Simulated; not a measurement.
# CoB2W2: relaxation and properties, part 2 of 4

This session takes CoB2W2 and sets out to find the equilibrium cell and see whether it has a gap, which orbitals make up the states near it and how charge is shared.

DFT r2SCAN, scalar-relativistic, plane waves, PAW. The steps go on from the part before.

## 3. A loose first relaxation

The input, input.yaml:

```yaml
crystal:
  lattice:
    - [-1.5885, 2.282, 3.5375]
    - [1.5885, -2.282, 3.5375]
    - [1.5885, 2.282, -3.5375]
  atoms:
    - { symbol: Co, position: [0.0, 0.0, 0.0] }
    - { symbol: B, position: [0.7, 0.5, 0.2] }
    - { symbol: B, position: [0.3, 0.5, 0.8] }
    - { symbol: W, position: [0.295, 0.795, 0.5] }
    - { symbol: W, position: [0.705, 0.205, 0.5] }
basis:
  ecutwfc: 500
kpoints:
  mp_grid: { grid: [8, 8, 8] }
hamiltonian:
  xc: r2scan
scf:
  occupations: { method: gaussian, width: 0.1 }
output:
  forces: true
  stress: true
  eigenvalues: true
relax:
  adjacent_minimum: "off"
  f_tol: 0.05
  max_steps: 80
  cell: { stress_tol: 0.5 }
```

Command:

```
$ dft run input.yaml --threads 1 --pin off --max-ram 2560MiB --backend cpu --events-out ev --progress --plain --runs-dir out
```

The program printed:

```text
Warning: RAYON_NUM_THREADS=1 ignored (pool sized by the plan → 1); use --threads N
Engine: dft, x86_64-unknown-linux-gnu
Pseudopotentials: kind: paw
Pseudopotential: Co, paw, valence charge 17, recommended cutoff 500 eV (meta_gga), Co.paw
Pseudopotential: B, paw, valence charge 3, recommended cutoff 500 eV (meta_gga), B.paw
Pseudopotential: W, paw, valence charge 14, recommended cutoff 500 eV (meta_gga), W.paw
Functional definition: r2SCAN
  parameter k0 = 0.174
  parameter k1 = 0.065
  parameter a1 = 4.9479
  exchange = r2scan_x(k0 = k0, k1 = k1, a1 = a1)
  correlation = r2scan_c
Crystal: 5 atoms, lattice volume = 51.293 Å³
Basis set: ecut = 500 eV, 1325 PW (Γ), exchange–correlation on 144×144×144 points (64 copies of the dense FFT grid, shifted against one another)
Bands: 31, of which v1, the nominal top of the filled ones, is band 26 counted from 1 (25 counted from 0)
Symmetry: 8 space group operations
Space group: Immm (ITA 71), of the structure as read, at distance tolerance 3.7e-5 Å
k-points: 95 of 512
Non-local potential: Co, projectors of the file, l = 0: 3, l = 1: 2, l = 2: 3, l = 3: 1
Non-local potential: B, projectors of the file, l = 0: 2, l = 1: 2, l = 2: 1
Non-local potential: W, projectors of the file, l = 0: 3, l = 1: 2, l = 2: 2, l = 3: 1
PAW form: soft (Blöchl's): semilocal exchange-correlation on the pseudo side does not see the compensation charge
PAW frozen core: Co, regenerated for the run's functional (the file was generated under x = pbe(κ = 0.804, μ = 0.2195149727645171), c = pbe(β = 0.06672455060314922))
PAW frozen core: B, regenerated for the run's functional (the file was generated under x = pbe(κ = 0.804, μ = 0.2195149727645171), c = pbe(β = 0.06672455060314922))
PAW frozen core: W, regenerated for the run's functional (the file was generated under x = pbe(κ = 0.804, μ = 0.2195149727645171), c = pbe(β = 0.06672455060314922))
PAW one-centre angular grid: Co, 590 points (default); XC on 160 Gauss nodes
PAW one-centre angular grid: B, 302 points (default); XC on 160 Gauss nodes
PAW one-centre angular grid: W, 590 points (default); XC on 160 Gauss nodes
Initial density: superposition of atomic densities (neutral atoms: chi_scale 0, normalization atom), corrected by the library's trained network
Initial wavefunctions: pseudopotential atomic-orbital guess
Functional: x = r2scan, c = r2scan; τ floored in thin density (d = 2e-4 eV/Å³)
SCF iter   1: F=—  HF=-26241.252945 eV  |F-HF|=—  |Δ(HF+E_count)|=         —  Δρ=1.83e-2  dr2=1.34e-1  dr2_τ=3.43e-1  ethr=1.77e-3  ⟨swp⟩=5.6  Hψ=11716  notcnv=0
preconditioner: auto → Kerker (q_TF=auto, 2.726 Å⁻¹)  [metal: Δε(μ)=0.023 eV  Ē_g=6.890 eV  σ=0.100 eV  W_gap=0.13  n_scr=14 (ndim 8)  ℏωp=26.9 eV  f_vac=0.000  D(μ)=2.60/eV (n_scr^D=28)]
SCF iter   2: F=—  HF=-26241.378190 eV  |F-HF|=—  |Δ(HF+E_count)|=   1.25e-1  Δρ=2.47e-2  dr2=2.37e-1  dr2_τ=3.64e-3  ethr=2.63e-4  ⟨swp⟩=2.0  Hψ=5422  notcnv=0  defer=86
SCF iter   3: F=—  HF=-26241.361385 eV  |F-HF|=—  |Δ(HF+E_count)|=   1.68e-2  Δρ=5.71e-3  dr2=1.27e-2  dr2_τ=6.23e-4  ethr=2.63e-4  ⟨swp⟩=2.0  Hψ=3854  notcnv=0  defer=86
SCF iter   4: F=—  HF=-26241.361626 eV  |F-HF|=—  |Δ(HF+E_count)|=   2.41e-4  Δρ=2.59e-3  dr2=1.89e-3  dr2_τ=1.22e-4  ethr=2.50e-5  ⟨swp⟩=2.0  Hψ=4065  notcnv=0  defer=86
SCF iter   5: F=—  HF=-26241.361959 eV  |F-HF|=—  |Δ(HF+E_count)|=   3.32e-4  Δρ=2.23e-3  dr2=1.73e-3  dr2_τ=6.95e-5  ethr=3.70e-6  ⟨swp⟩=1.4  Hψ=2951  notcnv=0  defer=86
SCF iter   6: F=—  HF=-26241.361929 eV  |F-HF|=—  |Δ(HF+E_count)|=   2.93e-5  Δρ=5.02e-4  dr2=8.99e-5  dr2_τ=1.84e-6  ethr=3.38e-6  ⟨swp⟩=2.0  Hψ=3252  notcnv=0  defer=86
SCF iter   7: F=—  HF=-26241.361927 eV  |F-HF|=—  |Δ(HF+E_count)|=   2.71e-6  Δρ=3.82e-4  dr2=5.43e-5  dr2_τ=6.78e-7  ethr=1.76e-7  ⟨swp⟩=1.3  Hψ=2912  notcnv=0  defer=84
SCF iter   8: F=—  HF=-26241.361926 eV  |F-HF|=—  |Δ(HF+E_count)|=   4.13e-7  Δρ=6.65e-5  dr2=1.21e-6  dr2_τ=6.77e-8  ethr=1.07e-7  ⟨swp⟩=1.4  Hψ=2899  notcnv=0  defer=84
SCF iter   9: F=—  HF=-26241.361927 eV  |F-HF|=—  |Δ(HF+E_count)|=   5.37e-7  Δρ=3.01e-5  dr2=3.40e-7  dr2_τ=1.53e-8  ethr=2.38e-9  ⟨swp⟩=2.0  Hψ=5304  notcnv=0  defer=84
SCF iter  10: F=-26241.361927 eV  HF=-26241.361927 eV  |F-HF|=4.63e-9  |Δ(HF+E_count)|=   7.92e-9  Δρ=4.99e-6  dr2=7.61e-9  dr2_τ=1.25e-10  ethr=1.96e-10  ⟨swp⟩=8.8  Hψ=10896  notcnv=0
SCF 1 converged in 10 iterations: F = -26241.361927 eV  dr2 = 7.61e-9
relax step   1: F+E_penalty+E_count = -26241.36192667 eV  Δ(F+E_penalty+E_count) = +0.000e0 eV  max|allowed force component| = 6.459e-1 eV/Å  Δτ_max = 0.0000 Å  P = -3.598 GPa  Ω = 51.293 Å³  (10 SCF iters, dr2 threshold 1.00e-7 eV, accepted)
Crystal: 5 atoms, lattice volume = 50.686 Å³
Basis set: ecut = 500 eV, 1285 PW (Γ), exchange–correlation on 144×144×144 points (64 copies of the dense FFT grid, shifted against one another)
Initial density: handed on by an earlier stage of this run
Initial wavefunctions: those handed on with the density
iter 1 solved again at ethr=2.01e-5 eV; its pass at ethr=3.10e-3 eV (dr2=1.03e-2 eV) is discarded
SCF iter   1: F=—  HF=-26241.274589 eV  |F-HF|=—  |Δ(HF+E_count)|=         —  Δρ=4.43e-3  dr2=1.06e-2  dr2_τ=3.43e-1  ethr=2.01e-5  ⟨swp⟩=1.9  Hψ=14979  notcnv=0
preconditioner: auto → Kerker (q_TF=auto, 2.731 Å⁻¹)  [metal: Δε(μ)=0.011 eV  Ē_g=7.005 eV  σ=0.100 eV  W_gap=0.06  n_scr=14 (ndim 8)  ℏωp=27.1 eV  f_vac=0.000  D(μ)=2.42/eV (n_scr^D=16)]
SCF iter   2: F=—  HF=-26241.383110 eV  |F-HF|=—  |Δ(HF+E_count)|=   1.09e-1  Δρ=3.52e-3  dr2=5.00e-3  dr2_τ=1.72e-4  ethr=2.01e-5  ⟨swp⟩=2.0  Hψ=5678  notcnv=0
SCF iter   3: F=—  HF=-26241.384128 eV  |F-HF|=—  |Δ(HF+E_count)|=   1.02e-3  Δρ=7.00e-3  dr2=1.95e-2  dr2_τ=2.09e-4  ethr=9.80e-6  ⟨swp⟩=2.0  Hψ=4259  notcnv=0  recentre
SCF iter   4: F=—  HF=-26241.382801 eV  |F-HF|=—  |Δ(HF+E_count)|=   1.33e-3  Δρ=1.14e-3  dr2=6.36e-4  dr2_τ=5.45e-5  ethr=9.80e-6  ⟨swp⟩=2.0  Hψ=3840  notcnv=0
SCF iter   5: F=—  HF=-26241.382737 eV  |F-HF|=—  |Δ(HF+E_count)|=   6.45e-5  Δρ=2.54e-4  dr2=2.98e-5  dr2_τ=1.93e-6  ethr=1.25e-6  ⟨swp⟩=2.0  Hψ=4215  notcnv=0
SCF iter   6: F=—  HF=-26241.382745 eV  |F-HF|=—  |Δ(HF+E_count)|=   8.44e-6  Δρ=5.60e-5  dr2=8.49e-7  dr2_τ=2.91e-7  ethr=5.84e-8  ⟨swp⟩=2.0  Hψ=4350  notcnv=0
SCF iter   7: F=-26241.382745 eV  HF=-26241.382745 eV  |F-HF|=8.76e-8  |Δ(HF+E_count)|=   3.23e-7  Δρ=2.64e-5  dr2=2.55e-7  dr2_τ=1.14e-8  ethr=9.80e-10  ⟨swp⟩=6.6  Hψ=12214  notcnv=0
SCF 2 converged in 7 iterations: F = -26241.382745 eV  dr2 = 2.55e-7
relax step   2: F+E_penalty+E_count = -26241.38274521 eV  Δ(F+E_penalty+E_count) = -2.082e-2 eV  max|allowed force component| = 4.073e-1 eV/Å  Δτ_max = 0.0356 Å  P = +1.195 GPa  Ω = 50.686 Å³  energy of the carried Pulay correction = +3.309e-4 eV  (7 SCF iters, dr2 threshold 5.00e-7 eV, accepted)
Crystal: 5 atoms, lattice volume = 50.598 Å³
Basis set: ecut = 500 eV, 1305 PW (Γ), exchange–correlation on 144×144×144 points (64 copies of the dense FFT grid, shifted against one another)
iter 1 solved again at ethr=1.03e-5 eV; its pass at ethr=3.10e-3 eV (dr2=5.26e-3 eV) is discarded
SCF iter   1: F=—  HF=-26241.381297 eV  |F-HF|=—  |Δ(HF+E_count)|=         —  Δρ=3.00e-3  dr2=5.55e-3  dr2_τ=4.03e-2  ethr=1.03e-5  ⟨swp⟩=2.0  Hψ=15010  notcnv=0
preconditioner: auto → Kerker (q_TF=auto, 2.732 Å⁻¹)  [metal: Δε(μ)=0.004 eV  Ē_g=7.007 eV  σ=0.100 eV  W_gap=0.02  n_scr=14 (ndim 8)  ℏωp=27.1 eV  f_vac=0.000  D(μ)=2.41/eV (n_scr^D=16)]
SCF iter   2: F=—  HF=-26241.396089 eV  |F-HF|=—  |Δ(HF+E_count)|=   1.48e-2  Δρ=2.76e-3  dr2=4.14e-3  dr2_τ=6.00e-5  ethr=1.03e-5  ⟨swp⟩=2.0  Hψ=4860  notcnv=0
SCF iter   3: F=—  HF=-26241.396356 eV  |F-HF|=—  |Δ(HF+E_count)|=   2.67e-4  Δρ=4.97e-3  dr2=9.35e-3  dr2_τ=1.22e-4  ethr=8.11e-6  ⟨swp⟩=2.0  Hψ=3933  notcnv=0  recentre
SCF iter   4: F=—  HF=-26241.395641 eV  |F-HF|=—  |Δ(HF+E_count)|=   7.15e-4  Δρ=7.00e-4  dr2=4.32e-4  dr2_τ=6.58e-6  ethr=8.11e-6  ⟨swp⟩=2.0  Hψ=3543  notcnv=0
SCF iter   5: F=—  HF=-26241.395528 eV  |F-HF|=—  |Δ(HF+E_count)|=   1.14e-4  Δρ=1.66e-4  dr2=5.52e-6  dr2_τ=9.24e-7  ethr=8.47e-7  ⟨swp⟩=2.0  Hψ=4208  notcnv=0
SCF iter   6: F=—  HF=-26241.395531 eV  |F-HF|=—  |Δ(HF+E_count)|=   3.06e-6  Δρ=1.82e-4  dr2=1.29e-5  dr2_τ=2.20e-7  ethr=1.08e-8  ⟨swp⟩=2.1  Hψ=4781  notcnv=0
SCF iter   7: F=-26241.395530 eV  HF=-26241.395530 eV  |F-HF|=2.03e-7  |Δ(HF+E_count)|=   5.82e-7  Δρ=2.29e-5  dr2=2.43e-7  dr2_τ=7.35e-9  ethr=9.80e-10  ⟨swp⟩=4.4  Hψ=12411  notcnv=0
SCF 3 converged in 7 iterations: F = -26241.395530 eV  dr2 = 2.43e-7
relax step   3: F+E_penalty+E_count = -26241.39552980 eV  Δ(F+E_penalty+E_count) = -1.278e-2 eV  max|allowed force component| = 1.588e-1 eV/Å  Δτ_max = 0.0101 Å  P = +1.411 GPa  Ω = 50.598 Å³  energy of the carried Pulay correction = +3.794e-4 eV  (7 SCF iters, dr2 threshold 5.00e-7 eV, accepted)
Crystal: 5 atoms, lattice volume = 50.822 Å³
iter 1 solved again at ethr=2.79e-6 eV; its pass at ethr=3.10e-3 eV (dr2=1.42e-3 eV) is discarded
SCF iter   1: F=—  HF=-26241.396661 eV  |F-HF|=—  |Δ(HF+E_count)|=         —  Δρ=1.64e-3  dr2=1.43e-3  dr2_τ=3.16e-3  ethr=2.79e-6  ⟨swp⟩=2.0  Hψ=14268  notcnv=0
preconditioner: auto → Kerker (q_TF=auto, 2.730 Å⁻¹)  [metal: Δε(μ)=0.008 eV  Ē_g=6.979 eV  σ=0.100 eV  W_gap=0.05  n_scr=14 (ndim 8)  ℏωp=27.1 eV  f_vac=0.000  D(μ)=2.44/eV (n_scr^D=16)]
SCF iter   2: F=—  HF=-26241.398585 eV  |F-HF|=—  |Δ(HF+E_count)|=   1.92e-3  Δρ=2.63e-3  dr2=2.67e-3  dr2_τ=2.44e-5  ethr=2.79e-6  ⟨swp⟩=2.0  Hψ=5093  notcnv=0
SCF iter   3: F=—  HF=-26241.398403 eV  |F-HF|=—  |Δ(HF+E_count)|=   1.82e-4  Δρ=7.50e-4  dr2=3.74e-4  dr2_τ=1.21e-5  ethr=2.79e-6  ⟨swp⟩=2.0  Hψ=3513  notcnv=0
SCF iter   4: F=—  HF=-26241.398335 eV  |F-HF|=—  |Δ(HF+E_count)|=   6.80e-5  Δρ=2.42e-4  dr2=3.93e-5  dr2_τ=1.34e-6  ethr=7.32e-7  ⟨swp⟩=2.0  Hψ=3811  notcnv=0
SCF iter   5: F=—  HF=-26241.398327 eV  |F-HF|=—  |Δ(HF+E_count)|=   8.01e-6  Δρ=9.40e-5  dr2=4.14e-6  dr2_τ=1.84e-7  ethr=7.71e-8  ⟨swp⟩=2.0  Hψ=4050  notcnv=0
SCF iter   6: F=-26241.398326 eV  HF=-26241.398326 eV  |F-HF|=7.73e-8  |Δ(HF+E_count)|=   7.36e-7  Δρ=2.11e-5  dr2=1.94e-7  dr2_τ=5.60e-9  ethr=9.80e-10  ⟨swp⟩=4.0  Hψ=12747  notcnv=0
SCF 4 converged in 6 iterations: F = -26241.398326 eV  dr2 = 1.94e-7
relax step   4: F+E_penalty+E_count = -26241.39832604 eV  Δ(F+E_penalty+E_count) = -2.796e-3 eV  max|allowed force component| = 6.115e-2 eV/Å  Δτ_max = 0.0058 Å  P = -0.210 GPa  Ω = 50.822 Å³  energy of the carried Pulay correction = +2.565e-4 eV  (6 SCF iters, dr2 threshold 5.00e-7 eV, accepted)
Crystal: 5 atoms, lattice volume = 50.804 Å³
iter 1 solved again at ethr=7.06e-7 eV; its pass at ethr=3.10e-3 eV (dr2=3.60e-4 eV) is discarded
SCF iter   1: F=—  HF=-26241.398694 eV  |F-HF|=—  |Δ(HF+E_count)|=         —  Δρ=6.99e-4  dr2=3.55e-4  dr2_τ=1.65e-4  ethr=7.06e-7  ⟨swp⟩=2.6  Hψ=13740  notcnv=0
preconditioner: auto → Kerker (q_TF=auto, 2.730 Å⁻¹)  [metal: Δε(μ)=0.012 eV  Ē_g=6.986 eV  σ=0.100 eV  W_gap=0.07  n_scr=14 (ndim 8)  ℏωp=27.1 eV  f_vac=0.000  D(μ)=2.40/eV (n_scr^D=16)]
SCF iter   2: F=—  HF=-26241.398761 eV  |F-HF|=—  |Δ(HF+E_count)|=   6.76e-5  Δρ=1.16e-3  dr2=4.71e-4  dr2_τ=8.25e-6  ethr=6.96e-7  ⟨swp⟩=2.0  Hψ=3850  notcnv=0
SCF iter   3: F=—  HF=-26241.398728 eV  |F-HF|=—  |Δ(HF+E_count)|=   3.38e-5  Δρ=2.47e-4  dr2=6.12e-5  dr2_τ=2.64e-6  ethr=6.96e-7  ⟨swp⟩=2.0  Hψ=3265  notcnv=0
SCF iter   4: F=—  HF=-26241.398711 eV  |F-HF|=—  |Δ(HF+E_count)|=   1.70e-5  Δρ=1.75e-4  dr2=1.28e-5  dr2_τ=2.98e-7  ethr=1.20e-7  ⟨swp⟩=2.0  Hψ=3890  notcnv=0
SCF iter   5: F=—  HF=-26241.398708 eV  |F-HF|=—  |Δ(HF+E_count)|=   2.51e-6  Δρ=6.38e-5  dr2=1.61e-6  dr2_τ=5.14e-8  ethr=2.50e-8  ⟨swp⟩=2.0  Hψ=4125  notcnv=0
SCF iter   6: F=-26241.398708 eV  HF=-26241.398708 eV  |F-HF|=2.83e-9  |Δ(HF+E_count)|=   8.97e-8  Δρ=8.80e-6  dr2=1.96e-8  dr2_τ=1.89e-9  ethr=9.80e-10  ⟨swp⟩=5.3  Hψ=10985  notcnv=0
SCF 5 converged in 6 iterations: F = -26241.398708 eV  dr2 = 1.96e-8
relax step   5: F+E_penalty+E_count = -26241.39870804 eV  Δ(F+E_penalty+E_count) = -3.820e-4 eV  max|allowed force component| = 2.416e-2 eV/Å  Δτ_max = 0.0028 Å  P = -0.106 GPa  Ω = 50.804 Å³  energy of the carried Pulay correction = +2.666e-4 eV  (6 SCF iters, dr2 threshold 5.00e-7 eV, accepted)
Initial wavefunctions: pseudopotential atomic-orbital guess (no wavefunctions were taken with the density)
iter 1 solved again at ethr=1.50e-7 eV; its pass at ethr=3.10e-3 eV (dr2=7.65e-5 eV) is discarded
SCF iter   1: F=—  HF=-26241.398447 eV  |F-HF|=—  |Δ(HF+E_count)|=         —  Δρ=3.01e-5  dr2=6.13e-8  dr2_τ=5.09e-7  ethr=1.50e-7  ⟨swp⟩=3.7  Hψ=19928  notcnv=0
preconditioner: auto → Kerker (q_TF=auto, 2.730 Å⁻¹)  [metal: Δε(μ)=0.010 eV  Ē_g=6.985 eV  σ=0.100 eV  W_gap=0.06  n_scr=14 (ndim 8)  ℏωp=27.1 eV  f_vac=0.000  D(μ)=2.40/eV (n_scr^D=16)]
SCF iter   2: F=—  HF=-26241.398446 eV  |F-HF|=—  |Δ(HF+E_count)|=   7.17e-7  Δρ=4.51e-5  dr2=7.70e-7  dr2_τ=2.57e-8  ethr=1.20e-10  ⟨swp⟩=2.9  Hψ=6018  notcnv=0
SCF iter   3: F=—  HF=-26241.398446 eV  |F-HF|=—  |Δ(HF+E_count)|=   5.68e-8  Δρ=5.78e-5  dr2=1.20e-6  dr2_τ=2.87e-8  ethr=1.20e-10  ⟨swp⟩=2.4  Hψ=5463  notcnv=0
SCF iter   4: F=—  HF=-26241.398446 eV  |F-HF|=—  |Δ(HF+E_count)|=   9.03e-8  Δρ=7.84e-6  dr2=1.79e-8  dr2_τ=9.92e-10  ethr=1.20e-10  ⟨swp⟩=2.0  Hψ=5388  notcnv=0
SCF iter   5: F=-26241.398446 eV  HF=-26241.398446 eV  |F-HF|=5.82e-11  |Δ(HF+E_count)|=   2.80e-9  Δρ=1.00e-6  dr2=2.78e-10  dr2_τ=1.72e-10  ethr=9.80e-12  ⟨swp⟩=3.7  Hψ=12778  notcnv=0
SCF 6 converged in 5 iterations: F = -26241.398446 eV  dr2 = 2.78e-10
relax step   6: F+E_penalty+E_count = -26241.39844593 eV  Δ(F+E_penalty+E_count) = +2.621e-4 eV  max|allowed force component| = 2.414e-2 eV/Å  Δτ_max = 0.0000 Å  P = -0.111 GPa  Ω = 50.804 Å³  stress off target by 2.34e-1 GPa  SCF on the basis re-selected at this cell (its energy is not comparable with the rows above)  (5 SCF iters)
basis re-selected at this cell: Δ(F+E_penalty+E_count) = +2.621e-4 eV, ΔP = -0.005 GPa vs the last step (what re-selecting the basis moved, of the pressure what is left beyond the Pulay correction that the steps carried, after the strain that the cell walked since its last selection, with what the two solves' SCF thresholds leave and, on support functions, any second-order correction that the steps lacked; it is no measure of the basis error at this ecutwfc). This SCF's stress stands 2.34e-1 GPa from its target on what of the cell is left free (relax.cell.stress_tol is 5.00e-1 GPa) and its largest allowed force component is 2.41e-2 eV/Å (relax.f_tol is 5.00e-2 eV/Å): within both
SCF converged after 5 iterations
Free energy (F): -26241.398446 eV
Harris-Foulkes:  -26241.398446 eV  (|F-HF|=5.82e-11)
Internal energy: -26241.386432 eV  (E = F + TS)
E sigma→0 (E₀):  -26241.392439 eV
Entropy (-TS):   -0.012014 eV (-2.403 meV/atom)
Fermi energy:    21.342926 eV
--- Per-component energies (eV) ---
  E_band       = -376.283495
  E_kinetic    = 1463.393285
  E_local      = -4520.495919  (includes V_loc(G=0)·N_el)
  E_nonlocal   = 478.275519
  E_hartree    = 1888.850893
  E_xc         = -723.417786
  E_vxc        = -839.751045  (∫ρ·V_xc dr)
  E_paw        = -18870.675577  (= ΣΔE_a)
  E_vpaw       = -781.318998  (= ΣTr[D̂ρ^β])
  E_aug_tail   = -0.000058  (compensation charges beyond the density's cutoff)
  E_vtau       = 45.912316  (kinetic-family band-sum trace: ∫τ·v_τ [+ j·A + Jᵃ·Aᵃ] dr)
  E_ewald      = -5955.808800
  E_core_change = -1.507988  (= ΣΔE_core)
  E_smearing   = -0.012014  (= −TS)
  E_closure    = -0.000000  (closes the sum)
  Σ components = -26241.398446   (vs F -26241.398446, Δ=0.00e0)
--- Forces (eV/Å), atoms counted from 1 ---
  atom   1  Co     0.00000000    -0.00000000     0.00000000
  atom   2  B     -0.00000000     0.02413878     0.00000000
  atom   3  B      0.00000000    -0.02413878     0.00000000
  atom   4  W     -0.00000000    -0.00000000    -0.01081378
  atom   5  W      0.00000000     0.00000000     0.01081378
  max |Σ_I F_I| component: 1.73e-18 eV/Å
--- Stress (GPa, compression-positive) ---
       -0.005216       0.000000      -0.000000
        0.000000      -0.234310       0.000000
       -0.000000       0.000000      -0.092917
  P = ⅓ Tr σ = -0.1108 GPa (-1.108 kbar)
--- Band table (eV; the first three rows and the last of 95) ---
  k-point 0: bands = ["-77.2485", "-54.8892", "-54.7882", "-39.2702", "-39.0286", "-39.0115", "-18.8299", "-18.7105", "-18.4835", "-18.4075", "-18.2216", "-18.0874", "7.5764", "13.3561", "14.8729", "15.2571", "16.2736", "16.4698", "16.6078", "17.9246", "18.4355", "18.6367", "19.0695", "20.2842", "20.6464", "21.2859", "23.6322", "24.2225", "24.8275", "25.2012", "26.2444"]
  k-point 1: bands = ["-77.2484", "-54.8819", "-54.7925", "-39.2700", "-39.0284", "-39.0138", "-18.7829", "-18.7176", "-18.5091", "-18.3761", "-18.2958", "-18.1256", "7.9691", "12.9064", "15.1202", "15.5792", "15.8950", "16.6292", "17.0169", "17.5675", "18.2194", "18.9442", "19.0566", "20.3499", "20.7061", "20.8387", "23.5612", "23.9007", "24.5325", "25.8706", "26.7384"]
  k-point 2: bands = ["-77.2482", "-54.8644", "-54.8030", "-39.2694", "-39.0279", "-39.0192", "-18.7459", "-18.7393", "-18.5130", "-18.4833", "-18.3081", "-18.1697", "8.9945", "12.2225", "15.0429", "16.1360", "16.4804", "16.6210", "16.6456", "17.3309", "18.0518", "18.8792", "19.0985", "20.3411", "20.4203", "21.2317", "23.2121", "23.2684", "23.9751", "26.2343", "26.2551"]
  k-point 94: bands = ["-77.2485", "-54.8677", "-54.8100", "-39.2705", "-39.0272", "-39.0116", "-18.8695", "-18.7973", "-18.5275", "-18.3400", "-18.1783", "-18.0479", "9.8612", "12.2973", "12.8969", "15.5858", "16.1995", "16.4793", "17.8620", "18.3941", "18.5937", "19.1303", "19.1508", "20.3356", "20.6066", "21.3064", "21.6018", "21.9442", "23.1528", "23.4068", "23.9563"]
--- Relaxed structure (5 steps of the walk, 5 accepted, 1 SCFs on fresh bases) ---
  F+E_penalty+E_count = -26241.39844593 eV   max|allowed force component| = 2.414e-2 eV/Å   (the final SCF, on the basis selected at the relaxed cell)
  cell:  # Å, volume = 50.8038 Å³
    - [-1.5834185727500354, 2.2704304283958074, 3.5329060602857827]
    - [1.5834185727500354, -2.2704304283958074, 3.5329060602857827]
    - [1.5834185727500354, 2.2704304283958074, -3.5329060602857827]
  atoms:
    - { symbol: Co, position: [-1.8621309893024892e-20, 3.8311030829914064e-22, -1.900442020132328e-20] }
    - { symbol: B, position: [0.7065588008323764, 0.49999999999999994, 0.20655880083237646] }
    - { symbol: B, position: [0.2934411991676236, 0.5, 0.7934411991676236] }
    - { symbol: W, position: [0.2988006435721552, 0.7988006435721553, 0.49999999999999994] }
    - { symbol: W, position: [0.7011993564278448, 0.2011993564278448, 0.5] }
```

Run time: 2.7 min. Hardware: 1 thread of an x86-64 CPU, shared host; peak memory 0.73 GiB.

Step by step:

| step | E - E(step 1) (eV/cell) | largest force component (eV/Å) | pressure (GPa) | volume (Å³) |
| --- | --- | --- | --- | --- |
| 1 | 0.0000 | 0.6459 | -3.60 | 51.29 |
| 2 | -0.0208 | 0.4073 | 1.20 | 50.69 |
| 3 | -0.0336 | 0.1588 | 1.41 | 50.60 |
| 4 | -0.0364 | 0.0611 | -0.21 | 50.82 |
| 5 | -0.0368 | 0.0242 | -0.11 | 50.80 |
| 6 | -0.0365 | 0.0241 | -0.11 | 50.80 |

Step 1 is the start. Step 6 repeats the geometry before it on a plane-wave basis chosen anew for that cell, so its energy need not be comparable with the rows above.

Lengths and angles in the start's conventional setting:

|  | before | after | change |
| --- | --- | --- | --- |
| a (Å) | 3.177 | 3.167 | -0.3 % |
| b (Å) | 4.564 | 4.541 | -0.5 % |
| c (Å) | 7.075 | 7.066 | -0.1 % |
| volume (Å³/atom) | 10.26 | 10.16 | -1.0 % |
| shortest distance (Å) | 1.826 | 1.876 | +2.8 % |
| space group (0.01 Å) | Immm | Immm | same |

The run keeps the 8 symmetry operations of the start, so it could not have lowered the symmetry.

[end of part 2 of 4]
